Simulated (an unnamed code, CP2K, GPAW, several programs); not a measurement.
# LiH from cheap methods to r2SCAN, part 2 of 2

LiH is computed with 7 methods, from the cheapest up to r2SCAN.

Several programs; a static lattice, no spin polarisation.

## (5) coarse PBE (low cutoff and mesh, the unnamed code)

File input.yaml:

```yaml
crystal:
  lattice:
    - [0.0, 1.9984726952, 1.9984726952]
    - [1.9984726952, 0.0, 1.9984726952]
    - [1.9984726952, 1.9984726952, 0.0]
  atoms:
    - { symbol: Li, position: [0.0, 0.0, 0.0] }
    - { symbol: H, position: [0.5, 0.5, 0.5] }
kpoints:
  mp_grid: { grid: [4, 4, 4] }
  band_path:
    path:
      - [0.0, 0.0, 0.0]
      - [0.5, 0.0, 0.5]
      - [0.625, 0.25, 0.625]
      - [0.375, 0.375, 0.75]
      - [0.5, 0.5, 0.5]
      - [0.5, 0.25, 0.75]
      - [0.0, 0.5, 0.5]
    npoints: 1
hamiltonian:
  xc: pbe
scf:
  occupations: { method: fermi_dirac, width: 0.02 }
  n_extra_bands: 4
output:
  forces: true
  stress: true
  eigenvalues: true
basis:
  ecutwfc: 260
```

The run is started by

```
$ dft run input.yaml --threads 2 --pin off --max-ram 2764MiB --backend cpu --events-out ev --progress --plain --runs-dir out
```

What it wrote:

```text
Warning: basis.ecutwfc = 260 eV is below the records' recommended 420 eV, and the density's cutoff is lower with it unless basis.ecutrho_ratio is high enough to keep the records' density cutoff: compare with a run at a higher cutoff
Warning: RAYON_NUM_THREADS=2 ignored (pool sized by the plan → 2); use --threads N
scf.n_extra_bands = 4 over 2 filled bands (N_el = 4.0): the run solves 6 bands
Engine: dft, x86_64-unknown-linux-gnu
Pseudopotentials: kind: paw
Pseudopotential: Li, paw, valence charge 3, recommended cutoff 420 eV (normal), Li.paw
Pseudopotential: H, paw, valence charge 1, recommended cutoff 420 eV (normal), H.paw
Functional definition: PBE
  parameter kappa = 0.804
  parameter beta = 0.06672455060314922
  exchange = pbe_x(kappa = kappa, mu = beta*pi^2/3)
  correlation = pbe_c(beta = beta)
Crystal: 2 atoms, lattice volume = 15.963 Å³
Basis set: ecut = 260 eV, 169 PW (Γ), exchange–correlation on 30×30×30 points (8 copies of the dense FFT grid, shifted against one another)
Bands: 6, of which v1, the nominal top of the filled ones, is band 2 counted from 1 (1 counted from 0)
Symmetry: 48 space group operations
Space group: Fm-3m (ITA 225), of the structure as read, at distance tolerance 2.5e-5 Å
k-points: 8 of 64
Non-local potential: Li, projectors of the file, l = 0: 3, l = 1: 2, l = 2: 1
Non-local potential: H, projectors of the file, l = 0: 2, l = 1: 1
PAW form: soft (Blöchl's): semilocal exchange-correlation on the pseudo side does not see the compensation charge
PAW one-centre angular grid: Li, 110 points (default); XC on 64 Gauss nodes
PAW one-centre angular grid: H, 110 points (default); XC on 64 Gauss nodes
Initial density: superposition of atomic densities (neutral atoms: chi_scale 0, normalization atom), corrected by the library's trained network
Initial wavefunctions: pseudopotential atomic-orbital guess
Functional: x = pbe(κ = 0.804, μ = 0.2195149727645171), c = pbe(β = 0.06672455060314922)
SCF iter   1: F=—  HF=-221.307407 eV  |F-HF|=—  |Δ(HF+E_count)|=         —  Δρ=5.14e-3  dr2=5.79e-4  ethr=1.77e-3  ⟨swp⟩=4.8  Hψ=377  notcnv=0
preconditioner: auto → none  [insulator: Δε(μ)=2.933 eV  Ē_g=14.160 eV  σ=0.020 eV  W_gap=1.00  n_scr=0 (ndim 8)  ℏωp=13.1 eV  f_vac=0.000  D(μ)=0.00/eV (n_scr^D=0)  ε∞_Penn≈1.9]
SCF iter   2: F=—  HF=-221.308798 eV  |F-HF|=—  |Δ(HF+E_count)|=   1.39e-3  Δρ=2.54e-3  dr2=1.41e-4  ethr=1.45e-5  ⟨swp⟩=2.0  Hψ=142  notcnv=0
SCF iter   3: F=—  HF=-221.309309 eV  |F-HF|=—  |Δ(HF+E_count)|=   5.11e-4  Δρ=1.41e-4  dr2=8.08e-7  ethr=3.53e-6  ⟨swp⟩=3.0  Hψ=87  notcnv=0
SCF iter   4: F=—  HF=-221.309225 eV  |F-HF|=—  |Δ(HF+E_count)|=   8.41e-5  Δρ=1.45e-5  dr2=2.59e-8  ethr=2.02e-8  ⟨swp⟩=2.0  Hψ=64  notcnv=0
iter 5 did not close the SCF: its close was put off for the readings that it lacked (scf_convergence_deferred on its scf_iter line)
SCF iter   5: F=-221.309225 eV  HF=-221.309225 eV  |F-HF|=2.51e-9  |Δ(HF+E_count)|=   7.38e-9  Δρ=4.55e-6  dr2=1.78e-9  ethr=6.48e-10  ⟨swp⟩=1.9  Hψ=60  notcnv=0
SCF iter   6: F=-221.309225 eV  HF=-221.309225 eV  |F-HF|=1.00e-10  |Δ(HF+E_count)|=   3.12e-9  Δρ=1.00e-6  dr2=1.26e-10  ethr=4.44e-11  ⟨swp⟩=1.1  Hψ=137  notcnv=0
SCF 1 converged in 6 iterations: F = -221.309225 eV  dr2 = 1.26e-10
NSCF: frozen V_eff on 7 k-points
SCF converged after 6 iterations
Free energy (F): -221.309225 eV
Harris-Foulkes:  -221.309225 eV  (|F-HF|=1.00e-10)
Internal energy: -221.309225 eV  (E = F + TS)
E sigma→0 (E₀):  -221.309225 eV
Fermi energy:    2.292066 eV
--- Per-component energies (eV) ---
  E_band       = -90.064211
  E_kinetic    = 36.126930
  E_local      = -124.165957  (includes V_loc(G=0)·N_el)
  E_nonlocal   = -31.751065
  E_hartree    = 34.742909
  E_xc         = -20.275802
  E_vxc        = -26.177143  (∫ρ·V_xc dr)
  E_paw        = -21.620885  (= ΣΔE_a)
  E_vpaw       = -13.583847  (= ΣTr[D̂ρ^β])
  E_aug_tail   = 0.001020  (compensation charges beyond the density's cutoff)
  E_ewald      = -94.366374
  E_smearing   = -0.000000  (= −TS)
  E_closure    = 0.000000  (closes the sum)
  Σ components = -221.309225   (vs F -221.309225, Δ=0.00e0)
--- Forces (eV/Å), atoms counted from 1 ---
  atom   1  Li    -0.00000000     0.00000000    -0.00000000
  atom   2  H      0.00000000    -0.00000000    -0.00000000
  max |Σ_I F_I| component: 9.94e-31 eV/Å
--- Stress (GPa, compression-positive) ---
        0.899820       0.000000       0.000000
        0.000000       0.899820       0.000000
        0.000000       0.000000       0.899820
  P = ⅓ Tr σ = 0.8998 GPa (8.998 kbar)
--- Band table (eV; the first three rows and the last of 8) ---
  k-point 0: bands = ["-43.5386", "-4.6839", "17.0307", "18.7563", "18.7563", "18.7563"]
  k-point 1: bands = ["-43.5082", "-3.6018", "10.5633", "15.9814", "17.5067", "17.5067"]
  k-point 2: bands = ["-43.4862", "-1.8490", "5.7177", "14.5584", "17.3610", "17.3610"]
  k-point 7: bands = ["-43.4707", "0.5798", "6.0665", "6.0665", "12.6542", "18.5384"]
```

Run time: 0.17 s. Hardware: 2 threads of Intel Xeon 6975P-C (Granite Rapids), shared host; peak memory 0.41 GiB.

Gap 2.95 eV; pressure 0.9 GPa.

Further single points at scaled volumes (the reference cell, shape and fractional coordinates held; logs not shown):

```csv
volume (Å³/atom),"energy (meV/atom, from the lowest)"
7.34,12.7
7.66,3.9
7.98,0.0
8.30,0.8
8.62,4.1
8.94,6.3
```

A third-order Birch-Murnaghan fit gives V₀ = 8.06 Å³ an atom and B₀ = 40 GPa, with shape and fractional coordinates held.

## (6) GLLB-SC (model potential, GPAW 26.7.0)

GLLB-SC adds a derivative discontinuity to the Kohn-Sham gap; it has no energy to relax with.

File run.py:

```python
import json
from ase import Atoms
from gpaw import GPAW, PW, FermiDirac

atoms = Atoms(['Li', 'H'],
              cell=[[-0.0, 1.998473, 1.998473], [1.998473, -0.0, 1.998473], [1.998473, 1.998473, -0.0]],
              scaled_positions=[[-0.0, 0.0, 0.0], [0.5, 0.5, 0.5]],
              pbc=True)
calc = GPAW(mode=PW(400), xc='GLLBSC', kpts={'size': (8, 8, 8), 'gamma': True},
            occupations=FermiDirac(0.02), maxiter=100, legacy_gpaw=True, txt='gpaw.txt')
atoms.calc = calc
res = {'energy': atoms.get_potential_energy(force_consistent=True)}
res['electrons'] = calc.get_number_of_electrons()
res['k'] = calc.get_ibz_k_points().tolist()
res['levels'] = [calc.get_eigenvalues(kpt=i).tolist() for i in range(len(res['k']))]
points = [[0.0, 0.0, 0.0], [0.5, 0.0, 0.5], [0.625, 0.25, 0.625], [0.375, 0.375, 0.75], [0.5, 0.5, 0.5], [0.5, 0.25, 0.75], [0.0, 0.5, 0.5]]
bands = calc.fixed_density(kpts=points, symmetry='off', nbands=round(res['electrons']) // 2 + 6, convergence={'bands': -2}, txt='bands.txt')
res['points'] = [bands.get_eigenvalues(kpt=i).tolist() for i in range(len(points))]
homo, lumo = bands.get_homo_lumo()
potential = calc.hamiltonian.xc.response.calculate_discontinuity_potential(homo, lumo)
res['discontinuity'] = bands.hamiltonian.xc.response.calculate_discontinuity(potential)
json.dump(res, open('results.json', 'w'))
print('free energy (eV):', round(res['energy'], 5))
```

The run is started by

```
$ python run.py
```

What it wrote (excerpt; [...] marks lines left out):

```text
[...]
  mode: {ecut: 400.0,
[...]
    cutoffs:
[...]
  Cutoff energy: 400.000 eV
[...]
  Total Charge: 0.000000
[...]
Number of atoms: 2
[...]
Number of bands in calculation: 5
Number of valence electrons: 2
[...]
iter:   1    -5.981100
[...]
iter:  10    -6.129515c  -9.15c -4.60c
Converged after 10 iterations.
Dipole moment: (0.000000, -0.000000, -0.000000) |e|*Ang
Energy contributions relative to reference atoms: (reference = -212.938837)
Kinetic:         +7.623236
Potential:       -7.171934
External:        +0.000000
XC:              -6.534895
Entropy (-ST):   -0.000000
Local:           -0.045922
SIC:             +0.000000
--------------------------
Free energy:     -6.129515
Extrapolated:    -6.129515
GLLBSC response reference energy: -2.06863 eV (from HOMO)
[...]
 Kpt  Band  Eigenvalues  Occupancy
  0     0     -7.07729    2.00000
  0     1     14.52858    0.00000
  0     2     18.50632    0.00000
  1     0     -6.69667    2.00000
  1     1     12.72866    0.00000
  1     2     15.68631    0.00000
Fermi level: -1.68379
Gap: 4.337 eV
Transition (v -> c):
  (s=0, k=24, n=0, [0.50, 0.50, 0.00]) -> (s=0, k=24, n=1, [0.50, 0.50, 0.00])
No difference between direct/indirect transitions
free energy (eV): -6.12951
```

Kohn-Sham gap 4.34 eV; with the derivative discontinuity of 2.02 eV the gap is 6.35 eV.

## (7) PBE (plane waves, the unnamed code)

Edit input.yaml of step 5 so:

```diff
@@ -9,3 +9,3 @@
 kpoints:
-  mp_grid: { grid: [4, 4, 4] }
+  mp_grid: { grid: [10, 10, 10] }
   band_path:
@@ -23,3 +23,3 @@
 scf:
-  occupations: { method: fermi_dirac, width: 0.02 }
+  occupations: { method: fixed }
   n_extra_bands: 4
@@ -29,3 +29 @@
   eigenvalues: true
-basis:
-  ecutwfc: 260
```

The run is started by

```
$ dft run input.yaml --threads 2 --pin off --max-ram 2764MiB --backend cpu --events-out ev --progress --plain --runs-dir out
```

What it wrote (excerpt; [...] marks lines left out):

```text
Warning: RAYON_NUM_THREADS=2 ignored (pool sized by the plan → 2); use --threads N
scf.n_extra_bands = 4 over 2 filled bands (N_el = 4.0): the run solves 6 bands
[...]
[... 4 set-up lines as earlier in the session ...]
[...]
Crystal: 2 atoms, lattice volume = 15.963 Å³
Basis set: ecut = 420 eV, 331 PW (Γ), exchange–correlation on 40×40×40 points (8 copies of the dense FFT grid, shifted against one another)
Bands: 6, of which v1, the nominal top of the filled ones, is band 2 counted from 1 (1 counted from 0)
[... 2 set-up lines as earlier in the session ...]
k-points: 47 of 1000
[...]
SCF iter   1: F=—  HF=-221.391608 eV  |F-HF|=—  |Δ(HF+E_count)|=         —  Δρ=9.49e-4  dr2=6.65e-5  ethr=1.77e-3  ⟨swp⟩=3.5  Hψ=1962  notcnv=0  defer=77
[...]
SCF iter   6: F=-221.391660 eV  HF=-221.391660 eV  |F-HF|=2.27e-13  |Δ(HF+E_count)|=  6.08e-11  Δρ=7.09e-8  dr2=7.92e-13  ethr=1.00e-12  ⟨swp⟩=3.7  Hψ=1461  notcnv=0
[...]
NSCF: frozen V_eff on 7 k-points
SCF converged after 6 iterations
Free energy (F): -221.391660 eV
[...]
E sigma→0 (E₀):  -221.391660 eV
Fermi energy:    0.782419 eV
[...]
--- Forces (eV/Å), atoms counted from 1 ---
  atom   1  Li    -0.00000000     0.00000000     0.00000000
  atom   2  H      0.00000000    -0.00000000    -0.00000000
[...]
--- Stress (GPa, compression-positive) ---
        0.278925       0.000000      -0.000000
        0.000000       0.278925      -0.000000
       -0.000000      -0.000000       0.278925
  P = ⅓ Tr σ = 0.2789 GPa (2.789 kbar)
--- Band table (eV; the first three rows and the last of 47) ---
  k-point 0: bands = ["-43.4780", "-4.6913", "16.9839", "18.7528", "18.7528", "18.7528"]
[...]
```

It took 0.25 s on 2 threads of Intel Xeon 6975P-C (Granite Rapids), shared host; peak memory 0.41 GiB.

Gap 2.98 eV; pressure 0.3 GPa.

## (8) r2SCAN (plane waves, the unnamed code)

Edit input.yaml of step 7 so:

```diff
@@ -21,3 +21,3 @@
 hamiltonian:
-  xc: pbe
+  xc: r2scan
 scf:
```

The run is started by

```
$ dft run input.yaml --threads 2 --pin off --max-ram 2764MiB --backend cpu --events-out ev --progress --plain --runs-dir out
```

What it wrote (excerpt; [...] marks lines left out):

```text
Warning: RAYON_NUM_THREADS=2 ignored (pool sized by the plan → 2); use --threads N
scf.n_extra_bands = 4 over 2 filled bands (N_el = 4.0): the run solves 6 bands
[...]
[... 1 set-up line as earlier in the session ...]
Pseudopotential: Li, paw, valence charge 3, recommended cutoff 500 eV (meta_gga), Li.paw
Pseudopotential: H, paw, valence charge 1, recommended cutoff 500 eV (meta_gga), H.paw
Functional definition: r2SCAN
[...]
Crystal: 2 atoms, lattice volume = 15.963 Å³
Basis set: ecut = 500 eV, 411 PW (Γ), exchange–correlation on 96×96×96 points (64 copies of the dense FFT grid, shifted against one another)
Bands: 6, of which v1, the nominal top of the filled ones, is band 2 counted from 1 (1 counted from 0)
[... 2 set-up lines as earlier in the session ...]
k-points: 47 of 1000
[...]
SCF iter   1: F=—  HF=-221.976479 eV  |F-HF|=—  |Δ(HF+E_count)|=         —  Δρ=3.60e-3  dr2=1.51e-3  dr2_τ=2.19e-3  ethr=1.77e-3  ⟨swp⟩=3.9  Hψ=2045  notcnv=0  defer=76
[...]
SCF iter   6: F=-222.016100 eV  HF=-222.016100 eV  |F-HF|=6.92e-10  |Δ(HF+E_count)|=   6.14e-9  Δρ=4.20e-6  dr2=2.92e-9  dr2_τ=2.23e-11  ethr=9.31e-10  ⟨swp⟩=3.7  Hψ=1494  notcnv=0
[...]
NSCF: frozen V_eff on 7 k-points
SCF converged after 6 iterations
Free energy (F): -222.016100 eV
[...]
E sigma→0 (E₀):  -222.016100 eV
Fermi energy:    0.487705 eV
[...]
--- Forces (eV/Å), atoms counted from 1 ---
  atom   1  Li    -0.00000000     0.00000000     0.00000000
  atom   2  H      0.00000000    -0.00000000    -0.00000000
[...]
--- Stress (GPa, compression-positive) ---
        0.232207       0.000000      -0.000000
        0.000000       0.232207      -0.000000
        0.000000       0.000000       0.232207
  P = ⅓ Tr σ = 0.2322 GPa (2.322 kbar)
--- Band table (eV; the first three rows and the last of 47) ---
  k-point 0: bands = ["-45.0832", "-5.0722", "18.1212", "19.7639", "19.7639", "19.7639"]
[...]
```

Run time: 0.48 s. Hardware: 2 threads of Intel Xeon 6975P-C (Granite Rapids), shared host; peak memory 0.43 GiB.

Gap 3.63 eV; pressure 0.2 GPa.

## (9) The ladder

Gap and time are those of the single point on the reference cell; the volume comes from each method's relaxation, or else from its energy curve; the modulus is at fixed shape. Times are rough (shared host). GLLB-SC's gap includes its derivative discontinuity.

```csv
method,kind,gap (eV),volume (Å³/atom),B₀ (GPa),atoms computed,CPU time
PBE/DZVP,small basis,2.52,7.84,40,2,–
PBE/single-zeta,small basis,4.64,–,–,2,–
PBE/SZV,small basis,2.19,8.00,43,2,–
coarse PBE,low cutoff and mesh,2.95,8.06,40,2,0.23 s
GLLB-SC,model potential,6.35,–,–,2,–
PBE,plane waves,2.98,–,–,2,0.38 s
r2SCAN,plane waves,3.63,–,–,2,0.82 s
```

## (10) What came out

The summary covers parts 1 to 2.

```
                                      quantity                                      value
                                        r2SCAN                                gap 3.63 eV
gap: nearest and farthest of the other methods  coarse PBE (-0.68 eV), GLLB-SC (+2.73 eV)
```

In words: Among the 5 methods compared for the gap (full PBE left aside), coarse PBE is nearest to r2SCAN and GLLB-SC farthest. A minimal basis or a coarse cutoff and mesh shifts results by its own error, so closeness to r2SCAN can be chance. GLLB-SC is compared with its derivative discontinuity added. No r2SCAN modulus is at hand, so moduli aren't ranked. r2SCAN is a yardstick, not the truth: it usually gives gaps below the measured ones.
